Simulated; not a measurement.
**Os in [Xe] 4f14 5d6 6s2: an all-electron calculation**

Aim: the levels, the sizes of the orbitals and the parts of the energy of neutral osmium.

Method: Dirac Kohn-Sham, PBEsol, spin-unpolarised, spherical densities, point nucleus; open shells fill j = l - 1/2 first. Code: a radial shooting solver on a logarithmic mesh, Libxc functionals.

## (1) The system

| Item | Value |
| --- | --- |
| element | osmium (Z = 76) |
| charge | 0 |
| electrons | 76 |
| configuration | [Xe] 4f14 5d6 6s2 |

## (2) The run

Input:

```text
Z 76
configuration [Xe] 4f14 5d6 6s2 6p0 7s0 5f0 6d0
relativity Dirac
functional pbe_sol,pbe_sol
spin unpolarised
j_filling energy
nucleus point
c 137.035999084
```

Q: Predict the outcome of this run.

**Answer**, as computed:

| quantity | value |
| --- | --- |
| total energy | -17276.8683 hartree |
| exchange-correlation share of it | 1.94 % |
| −T/E | 1.1354 |
| highest occupied level | 5d5/2, -5.702 eV |
| most extended occupied level | 6s1/2, <r> = 2.98 bohr |
| radius at density 0.001 e/bohr³ | 4.60 bohr |
| maxima of the radial density | 4 |
| ionisation energy, NIST | 8.438 (exp.) eV |

What this shows: The radial density shows 4 maxima for 6 occupied principal shells; where shells overlap, one shows as a shoulder or not at all. −T/E is 1.135: with relativity the kinetic term as defined here no longer equals −E. Minus the highest eigenvalue, 5.702 eV, is 68 % of the tabulated ionisation energy (8.438 eV); the potential of a semilocal functional falls off too fast, so its top eigenvalue is too shallow. Spin polarisation and multiplet splitting are left out.

**Sources of the measured values.**

From NIST: ionisation energy of Os 8.43823 eV.

Cost: the run behind this took 0.23 s (wall time) on one thread (processor not recorded).
